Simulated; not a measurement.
Program: an electronic-structure code.

Input:

```yaml
crystal:
  lattice:
    - [5.634881, 0.0, 0.0]
    - [-2.81744, 5.455453, 0.0]
    - [0.0, 0.0, 17.46824]
  atoms:
    - { symbol: Zn, position: [0.3333333, 0.0, 0.0572468] }
    - { symbol: Zn, position: [0.30909519, 0.51369148, 0.04122493] }
    - { symbol: O, position: [0.11896681, 0.68531238, 0.01796627] }
    - { symbol: O, position: [0.14156959, 0.17917782, 0.04009452] }
    - { symbol: Zn, position: [0.897369, 0.07168638, 0.12800276] }
    - { symbol: Zn, position: [0.84081982, 0.55460505, 0.0938406] }
    - { symbol: O, position: [0.61702177, 0.71631763, 0.11192944] }
    - { symbol: O, position: [0.64264211, 0.21228403, 0.12118024] }
    - { symbol: Zn, position: [0.3984339, 0.15103094, 0.20692283] }
    - { symbol: Zn, position: [0.35704976, 0.59419203, 0.19572132] }
    - { symbol: O, position: [0.1302447, 0.78322338, 0.16960573] }
    - { symbol: O, position: [0.14337754, 0.26238079, 0.21332072] }
    - { symbol: O, position: [0.27284365, 0.824757, 0.24877653] }
magnetization:
  spin_polarized: true
basis:
  ecutwfc: 420.0
kpoints:
  mp_grid: { grid: [2, 2, 1] }
hamiltonian:
  xc: pbesol
  pseudopotentials: { kind: paw, paw: { folder: soft_1 } }
scf:
  occupations: { method: gaussian, width: 0.02 }
  lower_state_search: "off"
  max_iter: 82
neb:
  images: 3
  f_tol: 0.05
  max_iterations: 8
  order_check: false
  constraints: [{ sites: [0] }]
  final_atoms:
    - { symbol: Zn, position: [0.3333333, 0.0, 0.0572468] }
    - { symbol: Zn, position: [0.30909519, 0.51369148, 0.04122493] }
    - { symbol: O, position: [0.11896681, 0.68531238, 0.01796627] }
    - { symbol: O, position: [0.14156959, 0.17917782, 0.04009452] }
    - { symbol: Zn, position: [0.897369, 0.07168638, 0.12800276] }
    - { symbol: Zn, position: [0.84081982, 0.55460505, 0.0938406] }
    - { symbol: O, position: [0.61702177, 0.71631763, 0.11192944] }
    - { symbol: O, position: [0.64264211, 0.21228403, 0.12118024] }
    - { symbol: Zn, position: [0.3984339, 0.15103094, 0.20692283] }
    - { symbol: Zn, position: [0.35704976, 0.59419203, 0.19572132] }
    - { symbol: O, position: [0.1302447, 0.78322338, 0.16960573] }
    - { symbol: O, position: [0.14337754, 0.26238079, 0.21332072] }
    - { symbol: O, position: [0.27284365, 0.824757, 0.24877653] }
```

Run as:

```bash
$ dft run input.yaml --threads 2 --pin off --max-ram 5120MiB --backend cpu --events-out ev --progress --plain --runs-dir out
```

Q: Does this input run?

A: The program refused the input.

```
Error: invalid value for `neb.final_atoms`: is identical to crystal.atoms — the two endpoints must differ for a path to exist
```

Time and hardware: the PBEsol path search behind this (13 atoms in its input) lasted 0.03 s of wall time on 2 threads of Arm Neoverse V1. The host was shared with other jobs. The program was a development build.
